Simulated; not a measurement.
# B₂FH₃O₂: single points with varied inputs

How do the results and run time of B₂FH₃O₂ respond when the settings are drawn wide?

Program: an electronic-structure code, Gaussian basis. Level of theory: the settings change from run to run. These are calculated values, not measurements.

## 1. The relaxed structure

An earlier PBE0-D4 in a triple-zeta def2 set relaxation fixed the geometry.

SMILES `OBOBF`, 8 atoms, charge 0, spin multiplicity 1.

Atoms are counted from 1 here; the program's logs count them from 0.

Bond lengths: O1–B2 1.352 Å, O1–H6 0.959 Å, B2–O3 1.365 Å, B2–H7 1.197 Å, O3–B4 1.345 Å, B4–F5 1.327 Å, B4–H8 1.193 Å. Angles: B2–O1–H6 113.1°, O1–B2–O3 118.5°, O1–B2–H7 122.4°, O3–B2–H7 119.0°, B2–O3–B4 136.5°, O3–B4–F5 120.1°, O3–B4–H8 120.8°, F5–B4–H8 119.0°.

## 2. BLYP/6-31++G**

Set apart from the defaults: charge +1, multiplicity 2, restricted open-shell orbitals, atoms shaken by 0.15 Å, D3(BJ) with three-body dispersion, relativity set to none, the search for lower states set to light.

The input, in.yaml:

```yaml
crystal:
  periodic: [false, false, false]
  atoms:
    - {symbol: O, position_ang: [1.287075, 0.878725, 0.746615]}
    - {symbol: B, position_ang: [0.158137, 0.684467, 0.770547]}
    - {symbol: O, position_ang: [-0.590535, -0.513295, 0.010498]}
    - {symbol: B, position_ang: [-0.401401, -1.308416, -1.053885]}
    - {symbol: F, position_ang: [0.236265, -0.681892, -2.143004]}
    - {symbol: H, position_ang: [0.959826, 1.667716, 1.587491]}
    - {symbol: H, position_ang: [-0.985913, 1.212258, 1.292847]}
    - {symbol: H, position_ang: [-0.495014, -2.384878, -1.250663]}
basis:
  gaussian: {orbitals: "6-31++G**"}
total_charge: 1
magnetization: {spin_polarized: false, initial_magnetization: 1}
hamiltonian: {xc: {name: BLYP}, dispersion: d3bjatm, pseudopotentials: {relativity: none}}
scf: {lower_state_search: light}
output: {forces: true}
```

Started as:

```
$ dft run in.yaml --threads 2 --pin off --events-out ev --progress --plain --max-ram 4352MiB
```

What it wrote:

```text
Functional definition: BLYP
  name "BLYP"
  cite "Becke, Phys. Rev. A 38, 3098 (1988) doi:10.1103/PhysRevA.38.3098"
  cite "Lee, Yang & Parr, Phys. Rev. B 37, 785 (1988) doi:10.1103/PhysRevB.37.785"
  parameter beta = 0.0042
  parameter a = 0.04918
  parameter b = 0.132
  parameter c = 0.2533
  parameter d = 0.349
  exchange = b88_x(beta = beta)
  correlation = lyp_c(a = a, b = b, c = c, d = d)
998 factors; their error is unknown
mean field evaluation 1: about -8173.9184 eV, gradient 1.2e2 eV
mean field evaluation 2: about -7886.5187 eV, gradient 3.2e2 eV
mean field evaluation 4: about -8192.1985 eV, gradient 6.6e1 eV
mean field evaluation 8: about -8201.5891 eV, gradient 6.3e0 eV
mean field evaluation 16: about -8201.3951 eV, gradient 1.1e1 eV
mean field evaluation 32: about -8201.2382 eV, gradient 1.1e1 eV
mean field evaluation 64: about -8080.9610 eV, gradient 1.7e2 eV
mean field -8201.75760754 eV, -301.4090327262 hartree, gradient 1.5e-5 eV, S^2 0.750000; 7 other end points of the search recorded, 0 dependent functions left out
the calculation of the forces begins
reference -8201.75800733 eV, -301.4090474183 hartree; 19, 18 occupied and 94, 95 virtual orbitals, 998 factors
Total energy: -8201.97873747 eV, -301.4171591012 hartree
Atom 0 at     1.287075     0.878725     0.746615 Å, force    12.309604     5.310397     3.217956 eV/Å
Atom 1 at     0.158137     0.684467     0.770547 Å, force   -17.156207    -4.667705    -1.356109 eV/Å
Atom 2 at    -0.590535    -0.513295     0.010498 Å, force    -0.050069    -0.021260     2.203996 eV/Å
Atom 3 at    -0.401401    -1.308416    -1.053885 Å, force     2.506154     5.838889    -2.179228 eV/Å
Atom 4 at     0.236265    -0.681892    -2.143004 Å, force    -0.919612    -1.201435     0.673191 eV/Å
Atom 5 at     0.959826     1.667716     1.587491 Å, force     2.454199    -1.377943    -2.088616 eV/Å
Atom 6 at    -0.985913     1.212258     1.292847 Å, force     1.585729    -0.250634    -0.551307 eV/Å
Atom 7 at    -0.495014    -2.384878    -1.250663 Å, force    -0.729796    -3.630309     0.080117 eV/Å
Dipole moment:    -0.227768     0.332363     0.873385 e Å
```

Run time: 6.5 s. Hardware: 2 threads of Arm Neoverse V2, shared host.

Largest force 17.831 eV/Å.

## 3. revPBE/cc-pVTZ

Set apart from the defaults: a grid of angular degree 23, D3(BJ) with three-body dispersion.

The input, in.yaml:

```yaml
crystal:
  periodic: [false, false, false]
  atoms:
    - {symbol: O, position_ang: [1.100492, 0.910686, 0.790895]}
    - {symbol: B, position_ang: [-0.209591, 0.577856, 0.764466]}
    - {symbol: O, position_ang: [-0.581673, -0.551140, 0.093751]}
    - {symbol: B, position_ang: [-0.252533, -1.151089, -1.064105]}
    - {symbol: F, position_ang: [0.241385, -0.436815, -2.066851]}
    - {symbol: H, position_ang: [1.277635, 1.700161, 1.306088]}
    - {symbol: H, position_ang: [-1.044664, 1.212017, 1.342469]}
    - {symbol: H, position_ang: [-0.438750, -2.318775, -1.222414]}
basis:
  gaussian: {orbitals: cc-pVTZ, final_grid: {core_spheres: 8, valence_spheres: 7, degree: 23}}
hamiltonian: {xc: {name: revPBE}, dispersion: d3bjatm}
```

Launched as before.

What it wrote:

```text
Functional definition: revPBE
  name "revPBE"
  cite "Zhang & Yang, Phys. Rev. Lett. 80, 890 (1998) doi:10.1103/PhysRevLett.80.890"
  cite "Perdew, Burke & Ernzerhof, Phys. Rev. Lett. 77, 3865 (1996) doi:10.1103/PhysRevLett.77.3865"
  parameter kappa = 1.245
  parameter beta = 0.06672455060314922
  exchange = pbe_x(kappa = kappa, mu = beta*pi^2/3)
  correlation = pbe_c(beta = beta)
1084 factors; their error is unknown
mean field evaluation 1: about -8209.1000 eV, gradient 7.6e1 eV
mean field evaluation 2: about -8180.5388 eV, gradient 1.4e2 eV
mean field evaluation 4: about -8217.7998 eV, gradient 1.1e1 eV
mean field evaluation 8: about -8217.9596 eV, gradient 5.7e-2 eV
mean field evaluation 16: about -8217.9261 eV, gradient 3.8e-5 eV
mean field -8217.92612047 eV, -302.0032146169 hartree, gradient 3.8e-5 eV, S^2 0.000000; 0 other end points of the search recorded, 0 dependent functions left out
reference -8217.92616812 eV, -302.0032163680 hartree; 19, 19 occupied and 173, 173 virtual orbitals, 1084 factors
Total energy: -8218.20180126 eV, -302.0133456991 hartree
```

Run time: 0.9 s. Hardware: 2 threads of Arm Neoverse V2, shared host.

## 4. revPBE0/STO-3G

This run has atoms shaken by 0.03 Å, the search for lower states set to full.

The input, in.yaml:

```yaml
crystal:
  periodic: [false, false, false]
  atoms:
    - {symbol: O, position_ang: [1.066053, 0.856874, 0.743777]}
    - {symbol: B, position_ang: [-0.205018, 0.589385, 0.770933]}
    - {symbol: O, position_ang: [-0.540904, -0.513028, 0.086328]}
    - {symbol: B, position_ang: [-0.201804, -1.178599, -1.049388]}
    - {symbol: F, position_ang: [0.255867, -0.409641, -2.058771]}
    - {symbol: H, position_ang: [1.266581, 1.692966, 1.332965]}
    - {symbol: H, position_ang: [-1.065130, 1.201507, 1.358286]}
    - {symbol: H, position_ang: [-0.398178, -2.345473, -1.201381]}
basis:
  gaussian: {orbitals: STO-3G}
hamiltonian: {xc: {name: revPBE0}}
scf: {lower_state_search: full}
```

The command is unchanged.

What it wrote:

```text
Functional definition: revPBE0
  name "revPBE0"
  cite "Zhang & Yang, Phys. Rev. Lett. 80, 890 (1998) doi:10.1103/PhysRevLett.80.890"
  cite "Adamo & Barone, J. Chem. Phys. 110, 6158 (1999) doi:10.1063/1.478522"
  cite "Perdew, Burke & Ernzerhof, Phys. Rev. Lett. 77, 3865 (1996) doi:10.1103/PhysRevLett.77.3865"
  parameter a = 0.25
  parameter kappa = 1.245
  parameter beta = 0.06672455060314922
  exchange = (1 - a)*pbe_x(kappa = kappa, mu = beta*pi^2/3) + a*exact_x
  correlation = pbe_c(beta = beta)
393 factors; integrals over basis functions are off by at most 7.4e-5 eV
mean field evaluation 1: about -8100.5087 eV, gradient 2.0e1 eV
mean field evaluation 2: about -8100.4732 eV, gradient 2.0e1 eV
mean field evaluation 4: about -8101.8554 eV, gradient 8.7e-1 eV
mean field evaluation 8: about -8101.8572 eV, gradient 5.6e-2 eV
mean field -8101.85722212 eV, -297.7377612768 hartree, gradient 1.7e-5 eV, S^2 0.000000; 0 other end points of the search recorded, 0 dependent functions left out
reference -8101.85723973 eV, -297.7377619239 hartree; 19, 19 occupied and 9, 9 virtual orbitals, 393 factors
Total energy: -8101.85723973 eV, -297.7377619239 hartree
```

Run time: 0.45 s. Hardware: 2 threads of Arm Neoverse V2, shared host.

## 5. B3LYP/cc-pVTZ-DK

This run has a point charge of 0.50 e beside it, D4 dispersion.

The input, in.yaml:

```yaml
crystal:
  periodic: [false, false, false]
  atoms:
    - {symbol: O, position_ang: [1.100492, 0.910686, 0.790895]}
    - {symbol: B, position_ang: [-0.209591, 0.577856, 0.764466]}
    - {symbol: O, position_ang: [-0.581673, -0.551140, 0.093751]}
    - {symbol: B, position_ang: [-0.252533, -1.151089, -1.064105]}
    - {symbol: F, position_ang: [0.241385, -0.436815, -2.066851]}
    - {symbol: H, position_ang: [1.277635, 1.700161, 1.306088]}
    - {symbol: H, position_ang: [-1.044664, 1.212017, 1.342469]}
    - {symbol: H, position_ang: [-0.438750, -2.318775, -1.222414]}
basis:
  gaussian: {orbitals: cc-pVTZ-DK, point_charges: [{charge: 0.50, position_ang: [4.135, 0.088, 0.692]}]}
hamiltonian: {xc: {name: B3LYP}, dispersion: d4}
```

Same command.

What it wrote:

```text
Functional definition: B3LYP
  name "B3LYP"
  cite "Stephens, Devlin, Chabalowski & Frisch, J. Phys. Chem. 98, 11623 (1994) doi:10.1021/j100096a001"
  cite "Becke, Phys. Rev. A 38, 3098 (1988) doi:10.1103/PhysRevA.38.3098"
  cite "Lee, Yang & Parr, Phys. Rev. B 37, 785 (1988) doi:10.1103/PhysRevB.37.785"
  cite "Vosko, Wilk & Nusair, Can. J. Phys. 58, 1200 (1980) doi:10.1139/p80-159"
  parameter a0 = 0.2
  parameter ax = 0.72
  parameter ac = 0.81
  exchange = (1 - a0 - ax)*slater_x + ax*b88_x + a0*exact_x
  correlation = (1 - ac)*vwn_rpa_c + ac*lyp_c
1086 factors; their error is unknown
mean field evaluation 1: about -8219.1396 eV, gradient 7.3e1 eV
mean field evaluation 2: about -8205.9608 eV, gradient 1.1e2 eV
mean field evaluation 4: about -8227.0425 eV, gradient 5.4e0 eV
mean field evaluation 8: about -8227.0792 eV, gradient 1.5e-1 eV
mean field evaluation 16: about -8227.0660 eV, gradient 6.8e-5 eV
mean field -8227.06600974 eV, -302.3390993523 hartree, gradient 6.8e-5 eV, S^2 0.000000; 0 other end points of the search recorded, 0 dependent functions left out
reference -8227.06626324 eV, -302.3391086684 hartree; 19, 19 occupied and 173, 173 virtual orbitals, 1086 factors
Total energy: -8227.24951656 eV, -302.3458431036 hartree
Relativity: scalar
```

Run time: 1.9 s. Hardware: 2 threads of Arm Neoverse V2, shared host; peak memory 0.28 GiB.

## 6. r2SCAN0/aug-pcseg-2

This run has charge -1, multiplicity 2, restricted open-shell orbitals, coordinates scaled by 0.96, D3(BJ) with three-body dispersion, the search for lower states set to light.

The input, in.yaml:

```yaml
crystal:
  periodic: [false, false, false]
  atoms:
    - {symbol: O, position_ang: [1.056472, 0.874258, 0.759259]}
    - {symbol: B, position_ang: [-0.201207, 0.554742, 0.733888]}
    - {symbol: O, position_ang: [-0.558406, -0.529095, 0.090001]}
    - {symbol: B, position_ang: [-0.242432, -1.105046, -1.021540]}
    - {symbol: F, position_ang: [0.231730, -0.419343, -1.984177]}
    - {symbol: H, position_ang: [1.226530, 1.632154, 1.253845]}
    - {symbol: H, position_ang: [-1.002877, 1.163536, 1.288770]}
    - {symbol: H, position_ang: [-0.421200, -2.226024, -1.173518]}
basis:
  gaussian: {orbitals: aug-pcseg-2}
total_charge: -1
magnetization: {spin_polarized: false, initial_magnetization: 1}
hamiltonian: {xc: {name: r2SCAN0}, dispersion: d3bjatm}
scf: {lower_state_search: light}
```

Same command.

What it wrote:

```text
Functional definition: r2SCAN0
  name "r2SCAN0"
  cite "Bursch, Neugebauer, Ehlert & Grimme, J. Chem. Phys. 156, 134105 (2022) doi:10.1063/5.0086040"
  cite "Furness, Kaplan, Ning, Perdew & Sun, J. Phys. Chem. Lett. 11, 8208 (2020) doi:10.1021/acs.jpclett.0c02405"
  cite "Furness, Kaplan, Ning, Perdew & Sun, J. Phys. Chem. Lett. 11, 9248 (2020) doi:10.1021/acs.jpclett.0c03077"
  parent r2scan
  parameter a = 0.25
  parameter k0 = 0.174
  parameter k1 = 0.065
  parameter a1 = 4.9479
  exchange = (1 - a)*r2scan_x(k0 = k0, k1 = k1, a1 = a1) + a*exact_x
  correlation = r2scan_c
1164 factors; their error is unknown
mean field evaluation 1: about -8212.8747 eV, gradient 3.7e1 eV
mean field evaluation 2: about -8211.0358 eV, gradient 4.9e1 eV
mean field evaluation 4: about -8214.9271 eV, gradient 4.3e0 eV
mean field evaluation 8: about -8215.1214 eV, gradient 2.9e0 eV
mean field evaluation 16: about -8215.4258 eV, gradient 2.9e-2 eV
mean field evaluation 32: about -8215.4257 eV, gradient 1.9e-5 eV
mean field evaluation 64: about -8215.2320 eV, gradient 2.4e0 eV
mean field evaluation 96: about -8215.2146 eV, gradient 7.1e-1 eV
mean field evaluation 128: about -8215.4053 eV, gradient 4.2e-1 eV
a density is far from that of the atoms, so the factors are made again for it
1933 factors; integrals over basis functions are off by at most 9.9e-4 eV
mean field -8215.42601180 eV, -301.9113373179 hartree, gradient 9.6e-6 eV, S^2 0.750000; 0 other end points of the search recorded, 0 dependent functions left out
reference -8215.42609941 eV, -301.9113405376 hartree; 20, 19 occupied and 279, 280 virtual orbitals, 1933 factors
Total energy: -8215.45989186 eV, -301.9125823873 hartree
```

Run time: 5.8 min. Hardware: 2 threads of Arm Neoverse V2, shared host; peak memory 1.8 GiB.

(Part 1 of 2 ends here.)
